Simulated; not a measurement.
# Sn2Ir: vibrational, elastic and dielectric response, part 3 of 3

Aim: for Sn2Ir, relax the cell, relax to small forces and stress, compute the phonons at Γ and, if it has a gap, its response to an electric field and compute the elastic constants.

DFT LDA, scalar-relativistic, plane waves, PAW. The steps go on from the part before.

## Step 6: Elastic constants, atoms relaxed

input.yaml

```yaml
crystal:
  lattice:
    - [0.0, 3.1529267438, 3.1529267438]
    - [3.1529267438, 0.0, 3.1529267438]
    - [3.1529267438, 3.1529267438, 0.0]
  atoms:
    - { symbol: Sn, position: [0.25, 0.25, 0.25] }
    - { symbol: Sn, position: [0.75, 0.75, 0.75] }
    - { symbol: Ir, position: [0.0, 0.0, 0.0] }
basis:
  ecutwfc: 420
kpoints:
  mp_grid: { grid: [12, 12, 12] }
hamiltonian:
  xc: lda
scf:
  occupations: { method: fermi_dirac, width: 0.15 }
output:
  forces: true
  stress: true
  eigenvalues: true
elastic:
  mode: relaxed_ion
  amplitude: 0.005
  stencil: two_point
```

Command:

```console
$ dft run input.yaml --threads 1 --pin off --max-ram 3072MiB --backend cpu --events-out ev --progress --plain --runs-dir out
```

What it wrote:

```text
Warning: RAYON_NUM_THREADS=1 ignored (pool sized by the plan → 1); use --threads N
band count auto-derived: 29 (N_el = 45.0; filled up to band 23; 27 by the electrons, moments and atoms)
[... 7 set-up lines as earlier in the session ...]
Crystal: 3 atoms, lattice volume = 62.686 Å³
Basis set: ecut = 420 eV, 1243 PW (Γ)
Bands: 29, of which v1, the nominal top of the filled ones, is band 23 counted from 1 (22 counted from 0)
[... 2 set-up lines as earlier in the session ...]
k-points: 72 of 1728
[... 10 set-up lines as earlier in the session ...]
SCF iter   1: F=—  HF=-23423.400383 eV  |F-HF|=—  |Δ(HF+E_count)|=         —  Δρ=8.22e-3  dr2=1.75e-2  ethr=1.77e-3  ⟨swp⟩=6.3  Hψ=9007  notcnv=0
preconditioner: auto → LDOS  [metal: Δε(μ)=0.034 eV  Ē_g=18.125 eV  σ=0.150 eV  W_gap=0.06  n_scr=14 (ndim 8)  ℏωp=28.5 eV  f_vac=0.036  D(μ)=1.29/eV (n_scr^D=8)  β→1.0]
SCF iter   2: F=—  HF=-23423.397602 eV  |F-HF|=—  |Δ(HF+E_count)|=   2.78e-3  Δρ=3.29e-3  dr2=5.51e-3  ethr=3.89e-5  ⟨swp⟩=2.1  Hψ=3971  notcnv=0  defer=3
SCF iter   3: F=—  HF=-23423.394548 eV  |F-HF|=—  |Δ(HF+E_count)|=   3.05e-3  Δρ=7.76e-4  dr2=3.06e-4  ethr=1.22e-5  ⟨swp⟩=2.0  Hψ=3409  notcnv=0  defer=3
SCF iter   4: F=—  HF=-23423.394459 eV  |F-HF|=—  |Δ(HF+E_count)|=   8.95e-5  Δρ=1.66e-4  dr2=1.10e-5  ethr=6.79e-7  ⟨swp⟩=2.0  Hψ=3391  notcnv=0  defer=3
SCF iter   5: F=—  HF=-23423.394459 eV  |F-HF|=—  |Δ(HF+E_count)|=   2.12e-9  Δρ=3.31e-5  dr2=5.14e-7  ethr=2.44e-8  ⟨swp⟩=2.0  Hψ=3599  notcnv=0  defer=3
SCF iter   6: F=—  HF=-23423.394458 eV  |F-HF|=—  |Δ(HF+E_count)|=   8.31e-7  Δρ=5.63e-6  dr2=8.19e-9  ethr=1.14e-9  ⟨swp⟩=2.1  Hψ=2606  notcnv=0  defer=3
SCF iter   7: F=—  HF=-23423.394458 eV  |F-HF|=—  |Δ(HF+E_count)|=   5.55e-9  Δρ=5.71e-7  dr2=6.98e-11  ethr=1.82e-11  ⟨swp⟩=2.6  Hψ=3385  notcnv=0  defer=3
SCF iter   8: F=—  HF=-23423.394458 eV  |F-HF|=—  |Δ(HF+E_count)|=  4.73e-11  Δρ=3.67e-8  dr2=3.23e-13  ethr=1.55e-13 (applied; sched 1.00e-12)  ⟨swp⟩=2.2  Hψ=2898  notcnv=0  defer=7
SCF iter   9: F=-23423.394458 eV  HF=-23423.394458 eV  |F-HF|=0.00e0  |Δ(HF+E_count)|=  1.46e-11  Δρ=2.35e-9  dr2=2.60e-15  ethr=1.00e-12  ⟨swp⟩=4.4  Hψ=6569  notcnv=0
SCF 1 converged in 9 iterations: F = -23423.394458 eV  dr2 = 2.60e-15
Crystal: 3 atoms, lattice volume = 62.373 Å³
Symmetry: 16 space group operations
k-points: 163 of 1728
[... 2 set-up lines as earlier in the session ...]
iter 1 solved again at ethr=2.02e-7 eV; its pass at ethr=3.10e-3 eV (dr2=9.10e-5 eV) is discarded
SCF iter   1: F=—  HF=-23423.393557 eV  |F-HF|=—  |Δ(HF+E_count)|=         —  Δρ=3.37e-4  dr2=8.76e-5  ethr=2.02e-7  ⟨swp⟩=3.0  Hψ=24752  notcnv=0  defer=2
preconditioner: auto → LDOS  [metal: Δε(μ)=0.003 eV  Ē_g=18.194 eV  σ=0.150 eV  W_gap=0.01  n_scr=14 (ndim 8)  ℏωp=28.6 eV  f_vac=0.035  D(μ)=1.28/eV (n_scr^D=8)  β→1.0]
SCF iter   2: F=—  HF=-23423.393542 eV  |F-HF|=—  |Δ(HF+E_count)|=   1.49e-5  Δρ=9.00e-5  dr2=7.46e-6  ethr=1.95e-7  ⟨swp⟩=2.0  Hψ=6096  notcnv=0  defer=2
SCF iter   3: F=—  HF=-23423.393538 eV  |F-HF|=—  |Δ(HF+E_count)|=   4.11e-6  Δρ=4.78e-5  dr2=1.96e-6  ethr=1.66e-8  ⟨swp⟩=2.8  Hψ=8206  notcnv=0  defer=2
SCF iter   4: F=—  HF=-23423.393536 eV  |F-HF|=—  |Δ(HF+E_count)|=   1.83e-6  Δρ=1.07e-5  dr2=1.09e-7  ethr=4.36e-9  ⟨swp⟩=2.0  Hψ=5301  notcnv=0  defer=2
SCF iter   5: F=—  HF=-23423.393536 eV  |F-HF|=—  |Δ(HF+E_count)|=   2.50e-8  Δρ=2.40e-6  dr2=6.21e-9  ethr=2.43e-10  ⟨swp⟩=2.7  Hψ=7625  notcnv=0  defer=2
SCF iter   6: F=—  HF=-23423.393536 eV  |F-HF|=—  |Δ(HF+E_count)|=   1.14e-9  Δρ=3.89e-7  dr2=1.30e-10  ethr=1.38e-11  ⟨swp⟩=2.0  Hψ=5227  notcnv=0  defer=2
SCF iter   7: F=—  HF=-23423.393536 eV  |F-HF|=—  |Δ(HF+E_count)|=  2.91e-11  Δρ=5.04e-8  dr2=1.43e-12  ethr=2.88e-13 (applied; sched 1.00e-12)  ⟨swp⟩=2.0  Hψ=7718  notcnv=0  defer=17
SCF iter   8: F=-23423.393536 eV  HF=-23423.393536 eV  |F-HF|=7.28e-12  |Δ(HF+E_count)|=  3.64e-12  Δρ=9.29e-9  dr2=2.90e-14  ethr=1.00e-12  ⟨swp⟩=5.0  Hψ=16525  notcnv=0
SCF 2 converged in 8 iterations: F = -23423.393536 eV  dr2 = 2.90e-14
Crystal: 3 atoms, lattice volume = 63.000 Å³
iter 1 solved again at ethr=9.05e-11 eV; its pass at ethr=3.10e-3 eV (dr2=4.07e-8 eV) is discarded
SCF iter   1: F=—  HF=-23423.393542 eV  |F-HF|=—  |Δ(HF+E_count)|=         —  Δρ=3.89e-5  dr2=3.72e-8  ethr=9.05e-11  ⟨swp⟩=3.1  Hψ=24232  notcnv=0  defer=2
preconditioner: auto → LDOS  [metal: Δε(μ)=0.008 eV  Ē_g=18.132 eV  σ=0.150 eV  W_gap=0.01  n_scr=14 (ndim 8)  ℏωp=28.5 eV  f_vac=0.036  D(μ)=1.30/eV (n_scr^D=8)  β→1.0]
SCF iter   2: F=—  HF=-23423.393543 eV  |F-HF|=—  |Δ(HF+E_count)|=   7.77e-7  Δρ=1.20e-6  dr2=1.08e-9  ethr=8.27e-11  ⟨swp⟩=1.1  Hψ=4737  notcnv=0  defer=2
SCF iter   3: F=—  HF=-23423.393543 eV  |F-HF|=—  |Δ(HF+E_count)|=  9.46e-11  Δρ=7.06e-7  dr2=4.39e-10  ethr=2.40e-12  ⟨swp⟩=2.0  Hψ=6427  notcnv=0  defer=2
SCF iter   4: F=—  HF=-23423.393543 eV  |F-HF|=—  |Δ(HF+E_count)|=  8.73e-11  Δρ=1.27e-7  dr2=9.00e-12  ethr=9.75e-13 (applied; sched 1.00e-12)  ⟨swp⟩=2.0  Hψ=5477  notcnv=0  defer=3
SCF iter   5: F=—  HF=-23423.393543 eV  |F-HF|=—  |Δ(HF+E_count)|=  3.64e-12  Δρ=3.06e-8  dr2=7.29e-13  ethr=2.00e-14 (applied; sched 1.00e-12)  ⟨swp⟩=2.0  Hψ=8133  notcnv=0  defer=17
SCF iter   6: F=-23423.393543 eV  HF=-23423.393543 eV  |F-HF|=7.28e-12  |Δ(HF+E_count)|=  3.64e-12  Δρ=5.43e-9  dr2=1.96e-14  ethr=1.00e-12  ⟨swp⟩=4.8  Hψ=14460  notcnv=0
SCF 3 converged in 6 iterations: F = -23423.393543 eV  dr2 = 1.96e-14
Symmetry: 8 space group operations
k-points: 280 of 1728
[... 1 set-up line as earlier in the session ...]
iter 1 solved again at ethr=3.62e-5 eV; its pass at ethr=3.10e-3 eV (dr2=1.63e-2 eV) is discarded
SCF iter   1: F=—  HF=-23423.401993 eV  |F-HF|=—  |Δ(HF+E_count)|=         —  Δρ=5.74e-3  dr2=1.64e-2  ethr=3.62e-5  ⟨swp⟩=1.9  Hψ=45833  notcnv=0
preconditioner: auto → LDOS  [metal: Δε(μ)=0.004 eV  Ē_g=18.164 eV  σ=0.150 eV  W_gap=0.01  n_scr=14 (ndim 8)  ℏωp=28.5 eV  f_vac=0.036  D(μ)=1.29/eV (n_scr^D=8)  β→1.0]
SCF iter   2: F=—  HF=-23423.396950 eV  |F-HF|=—  |Δ(HF+E_count)|=   5.04e-3  Δρ=3.15e-3  dr2=7.05e-3  ethr=3.62e-5  ⟨swp⟩=2.1  Hψ=14500  notcnv=0
SCF iter   3: F=—  HF=-23423.394239 eV  |F-HF|=—  |Δ(HF+E_count)|=   2.71e-3  Δρ=4.81e-4  dr2=1.96e-4  ethr=1.57e-5  ⟨swp⟩=2.0  Hψ=13332  notcnv=0
SCF iter   4: F=—  HF=-23423.394157 eV  |F-HF|=—  |Δ(HF+E_count)|=   8.25e-5  Δρ=7.90e-5  dr2=1.16e-6  ethr=4.36e-7  ⟨swp⟩=2.0  Hψ=13192  notcnv=0
SCF iter   5: F=—  HF=-23423.394153 eV  |F-HF|=—  |Δ(HF+E_count)|=   4.00e-6  Δρ=1.38e-5  dr2=4.01e-8  ethr=2.58e-9  ⟨swp⟩=2.0  Hψ=12302  notcnv=0
SCF iter   6: F=—  HF=-23423.394153 eV  |F-HF|=—  |Δ(HF+E_count)|=   3.20e-8  Δρ=1.24e-6  dr2=5.18e-10  ethr=8.91e-11  ⟨swp⟩=2.2  Hψ=11647  notcnv=0
SCF iter   7: F=—  HF=-23423.394153 eV  |F-HF|=—  |Δ(HF+E_count)|=  2.22e-10  Δρ=3.62e-7  dr2=6.64e-11  ethr=1.15e-12  ⟨swp⟩=2.0  Hψ=13381  notcnv=0
SCF iter   8: F=—  HF=-23423.394153 eV  |F-HF|=—  |Δ(HF+E_count)|=  2.91e-11  Δρ=4.07e-8  dr2=4.88e-13  ethr=1.48e-13 (applied; sched 1.00e-12)  ⟨swp⟩=2.1  Hψ=13934  notcnv=0
SCF iter   9: F=-23423.394153 eV  HF=-23423.394153 eV  |F-HF|=3.64e-12  |Δ(HF+E_count)|=    0.00e0  Δρ=6.54e-9  dr2=2.61e-14  ethr=1.00e-12  ⟨swp⟩=4.1  Hψ=26762  notcnv=0
SCF 4 converged in 9 iterations: F = -23423.394153 eV  dr2 = 2.61e-14
relax step   1: F+E_penalty+E_count = -23423.39415285 eV  Δ(F+E_penalty+E_count) = +0.000e0 eV  max|allowed force component| = 3.753e-2 eV/Å  Δτ_max = 0.0000 Å  (9 SCF iters, accepted)
iter 1 solved again at ethr=3.76e-7 eV; its pass at ethr=3.10e-3 eV (dr2=1.69e-4 eV) is discarded
SCF iter   1: F=—  HF=-23423.393955 eV  |F-HF|=—  |Δ(HF+E_count)|=         —  Δρ=6.47e-4  dr2=1.74e-4  ethr=3.76e-7  ⟨swp⟩=2.0  Hψ=35731  notcnv=0  defer=5
preconditioner: auto → LDOS  [metal: Δε(μ)=0.007 eV  Ē_g=18.164 eV  σ=0.150 eV  W_gap=0.01  n_scr=14 (ndim 8)  ℏωp=28.5 eV  f_vac=0.035  D(μ)=1.29/eV (n_scr^D=8)  β→1.0]
SCF iter   2: F=—  HF=-23423.393948 eV  |F-HF|=—  |Δ(HF+E_count)|=   6.88e-6  Δρ=4.03e-4  dr2=1.40e-4  ethr=3.76e-7  ⟨swp⟩=2.0  Hψ=13319  notcnv=0  defer=5
SCF iter   3: F=—  HF=-23423.393892 eV  |F-HF|=—  |Δ(HF+E_count)|=   5.62e-5  Δρ=6.82e-5  dr2=2.86e-6  ethr=3.11e-7  ⟨swp⟩=2.0  Hψ=13228  notcnv=0  defer=5
SCF iter   4: F=—  HF=-23423.393888 eV  |F-HF|=—  |Δ(HF+E_count)|=   4.01e-6  Δρ=8.46e-6  dr2=3.40e-8  ethr=6.36e-9  ⟨swp⟩=2.0  Hψ=13304  notcnv=0  defer=5
SCF iter   5: F=—  HF=-23423.393888 eV  |F-HF|=—  |Δ(HF+E_count)|=  9.79e-10  Δρ=1.60e-6  dr2=7.40e-10  ethr=7.55e-11  ⟨swp⟩=3.0  Hψ=14302  notcnv=0  defer=5
SCF iter   6: F=—  HF=-23423.393888 eV  |F-HF|=—  |Δ(HF+E_count)|=  7.64e-11  Δρ=2.12e-7  dr2=1.41e-11  ethr=1.64e-12  ⟨swp⟩=2.0  Hψ=13302  notcnv=0  defer=5
SCF iter   7: F=—  HF=-23423.393888 eV  |F-HF|=—  |Δ(HF+E_count)|=  7.28e-12  Δρ=5.22e-8  dr2=1.05e-12  ethr=3.14e-14 (applied; sched 1.00e-12)  ⟨swp⟩=2.0  Hψ=13549  notcnv=0  defer=29
SCF iter   8: F=-23423.393888 eV  HF=-23423.393888 eV  |F-HF|=1.82e-11  |Δ(HF+E_count)|=  1.09e-11  Δρ=1.07e-8  dr2=3.34e-14  ethr=1.00e-12  ⟨swp⟩=5.0  Hψ=28751  notcnv=0
SCF 5 converged in 8 iterations: F = -23423.393888 eV  dr2 = 3.34e-14
relax step   2: F+E_penalty+E_count = -23423.39388777 eV  Δ(F+E_penalty+E_count) = +2.651e-4 eV  max|allowed force component| = 6.382e-2 eV/Å  Δτ_max = 0.0101 Å  (8 SCF iters, rejected (line search))
SCF iter   1: F=—  HF=-23423.394321 eV  |F-HF|=—  |Δ(HF+E_count)|=         —  Δρ=4.08e-4  dr2=6.89e-5  ethr=1.53e-6  ⟨swp⟩=7.3  Hψ=30068  notcnv=0  defer=25
SCF iter   2: F=—  HF=-23423.394317 eV  |F-HF|=—  |Δ(HF+E_count)|=   4.16e-6  Δρ=2.50e-4  dr2=5.25e-5  ethr=1.53e-7  ⟨swp⟩=2.0  Hψ=15587  notcnv=0  defer=26
SCF iter   3: F=—  HF=-23423.394295 eV  |F-HF|=—  |Δ(HF+E_count)|=   2.13e-5  Δρ=4.27e-5  dr2=1.15e-6  ethr=1.17e-7  ⟨swp⟩=2.0  Hψ=13214  notcnv=0  defer=26
SCF iter   4: F=—  HF=-23423.394293 eV  |F-HF|=—  |Δ(HF+E_count)|=   1.97e-6  Δρ=5.48e-6  dr2=1.47e-8  ethr=2.55e-9  ⟨swp⟩=2.0  Hψ=13353  notcnv=0  defer=26
SCF iter   5: F=—  HF=-23423.394293 eV  |F-HF|=—  |Δ(HF+E_count)|=  6.91e-11  Δρ=1.03e-6  dr2=3.26e-10  ethr=3.28e-11  ⟨swp⟩=2.9  Hψ=14252  notcnv=0  defer=26
SCF iter   6: F=—  HF=-23423.394293 eV  |F-HF|=—  |Δ(HF+E_count)|=  7.28e-12  Δρ=1.37e-7  dr2=7.28e-12  ethr=7.25e-13 (applied; sched 1.00e-12)  ⟨swp⟩=2.1  Hψ=13988  notcnv=0  defer=28
SCF iter   7: F=—  HF=-23423.394293 eV  |F-HF|=—  |Δ(HF+E_count)|=    0.00e0  Δρ=4.13e-8  dr2=1.06e-12  ethr=1.62e-14 (applied; sched 1.00e-12)  ⟨swp⟩=2.0  Hψ=14190  notcnv=0  defer=31
SCF iter   8: F=-23423.394293 eV  HF=-23423.394293 eV  |F-HF|=0.00e0  |Δ(HF+E_count)|=    0.00e0  Δρ=7.25e-9  dr2=1.30e-14  ethr=1.00e-12  ⟨swp⟩=2.7  Hψ=31316  notcnv=0
SCF 6 converged in 8 iterations: F = -23423.394293 eV  dr2 = 1.30e-14
relax step   3: F+E_penalty+E_count = -23423.39429339 eV  Δ(F+E_penalty+E_count) = -1.405e-4 eV  max|allowed force component| = 3.822e-5 eV/Å  Δτ_max = 0.0037 Å  (8 SCF iters, accepted)
[... 16 lines left out ...]
relax step   1: F+E_penalty+E_count = -23423.39415286 eV  Δ(F+E_penalty+E_count) = +0.000e0 eV  max|allowed force component| = 3.753e-2 eV/Å  Δτ_max = 0.0000 Å  (9 SCF iters, accepted)
iter 1 solved again at ethr=5.17e-8 eV; its pass at ethr=3.10e-3 eV (dr2=2.33e-5 eV) is discarded
SCF iter   1: F=—  HF=-23423.394304 eV  |F-HF|=—  |Δ(HF+E_count)|=         —  Δρ=2.40e-4  dr2=2.39e-5  ethr=5.17e-8  ⟨swp⟩=2.0  Hψ=34251  notcnv=0  defer=9
preconditioner: auto → LDOS  [metal: Δε(μ)=0.003 eV  Ē_g=18.163 eV  σ=0.150 eV  W_gap=0.00  n_scr=14 (ndim 8)  ℏωp=28.5 eV  f_vac=0.036  D(μ)=1.29/eV (n_scr^D=8)  β→1.0]
SCF iter   2: F=—  HF=-23423.394305 eV  |F-HF|=—  |Δ(HF+E_count)|=   3.21e-7  Δρ=1.47e-4  dr2=1.82e-5  ethr=5.17e-8  ⟨swp⟩=2.0  Hψ=13318  notcnv=0  defer=9
SCF iter   3: F=—  HF=-23423.394297 eV  |F-HF|=—  |Δ(HF+E_count)|=   8.17e-6  Δρ=2.52e-5  dr2=4.00e-7  ethr=4.04e-8  ⟨swp⟩=2.0  Hψ=13217  notcnv=0  defer=9
SCF iter   4: F=—  HF=-23423.394293 eV  |F-HF|=—  |Δ(HF+E_count)|=   3.19e-6  Δρ=3.25e-6  dr2=5.26e-9  ethr=8.89e-10  ⟨swp⟩=2.0  Hψ=13282  notcnv=0  defer=9
SCF iter   5: F=—  HF=-23423.394293 eV  |F-HF|=—  |Δ(HF+E_count)|=  4.00e-11  Δρ=6.05e-7  dr2=1.09e-10  ethr=1.17e-11  ⟨swp⟩=2.9  Hψ=14171  notcnv=0  defer=9
SCF iter   6: F=—  HF=-23423.394293 eV  |F-HF|=—  |Δ(HF+E_count)|=  3.64e-12  Δρ=6.76e-8  dr2=1.12e-12  ethr=2.43e-13 (applied; sched 1.00e-12)  ⟨swp⟩=2.2  Hψ=14003  notcnv=0  defer=29
SCF iter   7: F=—  HF=-23423.394293 eV  |F-HF|=—  |Δ(HF+E_count)|=  7.28e-12  Δρ=1.32e-8  dr2=1.01e-13  ethr=1.00e-12  ⟨swp⟩=5.0  Hψ=28292  notcnv=0
SCF iter   8: F=-23423.394293 eV  HF=-23423.394293 eV  |F-HF|=0.00e0  |Δ(HF+E_count)|=  7.28e-12  Δρ=4.91e-9  dr2=1.75e-14  ethr=1.00e-12  ⟨swp⟩=4.0  Hψ=24138  notcnv=0
SCF 9 converged in 8 iterations: F = -23423.394293 eV  dr2 = 1.75e-14
relax step   2: F+E_penalty+E_count = -23423.39429340 eV  Δ(F+E_penalty+E_count) = -1.405e-4 eV  max|allowed force component| = 3.066e-8 eV/Å  Δτ_max = 0.0037 Å  (8 SCF iters, accepted)
iter 1 solved again at ethr=1.00e-12 eV; its pass at ethr=3.10e-3 eV (dr2=1.51e-14 eV) is discarded
SCF iter   1: F=—  HF=-23423.394293 eV  |F-HF|=—  |Δ(HF+E_count)|=         —  Δρ=4.91e-9  dr2=1.75e-14  ethr=1.00e-12  ⟨swp⟩=2.8  Hψ=38069  notcnv=0
SCF iter   2: F=-23423.394293 eV  HF=-23423.394293 eV  |F-HF|=7.28e-12  |Δ(HF+E_count)|=  7.28e-12  Δρ=4.36e-9  dr2=1.59e-14  ethr=1.00e-12  ⟨swp⟩=4.1  Hψ=25271  notcnv=0
SCF 10 converged in 2 iterations: F = -23423.394293 eV  dr2 = 1.59e-14
SCF converged after 9 iterations
Free energy (F): -23423.394458 eV
Harris-Foulkes:  -23423.394458 eV  (|F-HF|=0.00e0)
Internal energy: -23423.300037 eV  (E = F + TS)
E sigma→0 (E₀):  -23423.347248 eV
Entropy (-TS):   -0.094421 eV (-31.474 meV/atom)
Fermi energy:    14.769103 eV
--- Per-component energies (eV) ---
  E_band       = -303.636958
  E_kinetic    = 1006.706069
  E_local      = -3237.550046  (includes V_loc(G=0)·N_el)
  E_nonlocal   = 26.516025
  E_hartree    = 1679.243592
  E_xc         = -1025.541474
  E_vxc        = -499.031510  (∫ρ·V_xc dr)
  E_paw        = -16949.593011  (= ΣΔE_a)
  E_vpaw       = -958.764729  (= ΣTr[D̂ρ^β])
  E_aug_tail   = 0.000052  (compensation charges beyond the density's cutoff)
  E_ewald      = -4924.342641
  E_core_change = 1.261399  (= ΣΔE_core)
  E_smearing   = -0.094421  (= −TS)
  E_closure    = 0.000000  (closes the sum)
  Σ components = -23423.394458   (vs F -23423.394458, Δ=0.00e0)
--- Forces (eV/Å), atoms counted from 1 ---
  atom   1  Sn    -0.00000000     0.00000000     0.00000000
  atom   2  Sn    -0.00000000    -0.00000000    -0.00000000
  atom   3  Ir    -0.00000000     0.00000000    -0.00000000
  max |Σ_I F_I| component: 8.33e-17 eV/Å
--- Stress (GPa, compression-positive) ---
       -0.001073       0.000000       0.000000
        0.000000      -0.001073       0.000000
        0.000000       0.000000      -0.001073
  P = ⅓ Tr σ = -0.0011 GPa (-0.011 kbar)
--- Band table (eV; the first three rows and the last of 72) ---
  k-point 0: bands = ["-76.8715", "-33.7377", "-33.7377", "-33.7377", "-6.6957", "-6.6957", "-6.5689", "-6.5689", "-6.5689", "-6.3995", "-6.3995", "-6.3995", "-6.2573", "-6.2573", "3.0320", "10.2701", "10.2701", "10.2701", "12.4551", "12.5858", "12.5858", "18.4077", "18.4077", "18.4077", "18.7451", "18.7451", "18.7451", "19.3838", "19.3838"]
  k-point 1: bands = ["-76.8715", "-33.7378", "-33.7377", "-33.7377", "-6.6883", "-6.6883", "-6.5685", "-6.5659", "-6.5659", "-6.4022", "-6.4022", "-6.4010", "-6.2651", "-6.2651", "3.1195", "9.9022", "10.3156", "10.3156", "12.5506", "12.5506", "12.8702", "17.0331", "17.8570", "17.8570", "18.7749", "18.8989", "18.8989", "19.7356", "19.7903"]
  k-point 2: bands = ["-76.8714", "-33.7381", "-33.7377", "-33.7377", "-6.6668", "-6.6668", "-6.5660", "-6.5573", "-6.5573", "-6.4102", "-6.4102", "-6.4065", "-6.2878", "-6.2878", "3.3791", "9.1880", "10.4416", "10.4416", "12.4700", "12.4700", "13.6463", "15.4924", "17.0707", "17.0707", "18.3389", "18.9465", "18.9465", "20.0177", "20.5757"]
  k-point 71: bands = ["-76.8714", "-33.7387", "-33.7387", "-33.7380", "-6.5955", "-6.5955", "-6.5559", "-6.5317", "-6.4784", "-6.4784", "-6.4455", "-6.4247", "-6.3644", "-6.3644", "6.9144", "6.9144", "8.9889", "9.7926", "12.2051", "12.2051", "12.2320", "12.7055", "13.9374", "18.1820", "18.1820", "20.3022", "20.6833", "21.9580", "24.4912"]
--- Elastic constants: 2 strain directions × 2 members + reference (group order 48) ---
  dense FFT box of the reference and of every strained cell: 30×30×30
  strains applied: 11, 23; error gains: componentwise 1.00 (the most a stress slope's error grows in a printed constant), spectral 1.73 (1 for all six strains in a standard setting)
  C = ∂σ_k/∂η_j (tension-positive GPa; Voigt order 11 22 33 23 13 12):
       187.041    108.119    108.119     -0.000      0.000      0.000
       108.119    187.041    108.119      0.000     -0.000      0.000
       108.119    108.119    187.041      0.000     -0.000     -0.000
         0.000     -0.000     -0.000     32.780     -0.000      0.000
        -0.000      0.000      0.000     -0.000     32.780      0.000
         0.000     -0.000     -0.000     -0.000     -0.000     32.780
  reference stress σ⁰ (GPa):      0.001      0.001      0.001     -0.000     -0.000     -0.000
  C* (energy form; C + prestress term) asymmetry max|C*_kj − C*_jk| = 4.263e-14 GPa — a small one proves nothing (zero by symmetry where the batch's group is 432, −43m or m−3m); a large one is finite-difference/SCF noise where every solve meets its electron count
  moduli (Voigt/Reuss/Hill, GPa): K = 134.43/134.43/134.43   G = 35.45/35.16/35.31   E = 97.39   ν = 0.379
  mechanically stable: yes (min eigenvalue of sym C = 32.78 GPa)
  strain η (Voigt 11):  stress-route row diagonal C_11 = 187.04 GPa, energy-path curvature d²(F+E_count+ΔE)/dδ²/Ω₀ = 187.01 GPa
         δ    σ_11 (GPa)             F (eV)   n_scf  n_hpsi   n_pw
    -5.000e-3      -0.9475      -23423.3935358       8   84876   1243   relax 0 steps, max|allowed force component| 1.11e-16 eV/Å
     5.000e-3       0.9229      -23423.3935427       6   66908   1251   relax 0 steps, max|allowed force component| 1.11e-16 eV/Å
  strain η (Voigt 23):  stress-route row diagonal C_44 = 32.78 GPa, energy-path curvature d²(F+E_count+ΔE)/dδ²/Ω₀ = 32.76 GPa
         δ    σ_23 (GPa)             F (eV)   n_scf  n_hpsi   n_pw
    -5.000e-3      -0.1639      -23423.3942934       2   69506   1245   relax 3 steps, max|allowed force component| 3.82e-5 eV/Å
     5.000e-3       0.1639      -23423.3942934       2   69252   1245   relax 2 steps, max|allowed force component| 3.07e-8 eV/Å
```

It took 3.1 min on 1 thread of Arm Neoverse V2, shared host; peak memory 0.66 GiB.

What follows for a polycrystal (Hill averages; density 11.381 g/cm³):

| quantity | value |
| --- | --- |
| bulk modulus B | 134.4 GPa |
| shear modulus G | 35.3 GPa |
| B/G | 3.81 |
| universal anisotropy index | 0.04 |
| sound speeds v_l, v_t | 3993, 1761 m/s |
| Debye temperature Θ | 215 K |

Young's modulus by Cartesian direction:

```
direction  E (GPa)
(1, 0, 0)      108
(0, 1, 0)      108
(0, 0, 1)      108
(1, 1, 0)       95
(1, 0, 1)       95
(0, 1, 1)       95
(1, 1, 1)       91
```

## Step 7: What came out

This closing draws on all 3 parts. Changes of volume or cell count from the first structure of part 1.

| quantity | value |
| --- | --- |
| relaxed cell (conventional) | a = 6.306 Å, b = 6.306 Å, c = 6.306 Å, α = 90.00°, β = 90.00°, γ = 90.00° |
| space group (0.01 Å) | Fm-3m (No. 225) |
| volume | 20.90 Å³/atom |
| formation energy (elements from runs with the same settings, not shown) | -0.29 eV/atom |
| optical modes at Γ | 147 to 151 cm⁻¹ |
| C11, C12, C44 (relaxed-ion) | 187, 108, 33 GPa |
| B, G, E (Hill) (relaxed-ion) | 134, 35, 97 GPa |
| Poisson ratio (relaxed-ion) | 0.38 |
| Debye temperature | 215 K |

The relaxed volume is 1.5 % smaller than at the start. LDA usually gives cells that are too small. No zone-centre mode is imaginary. That tests stability at Γ alone. The tensor is positive definite (least eigenvalue 33 GPa), so the crystal resists every homogeneous strain. By Pugh's rule of thumb B/G = 3.81 (over 1.75) points to a ductile solid; Young's modulus ranges from about 91 to 108 GPa with direction. The runs treat Ir without spin-orbit coupling. In a metal such response values depend on mesh and smearing, which were not converged here.
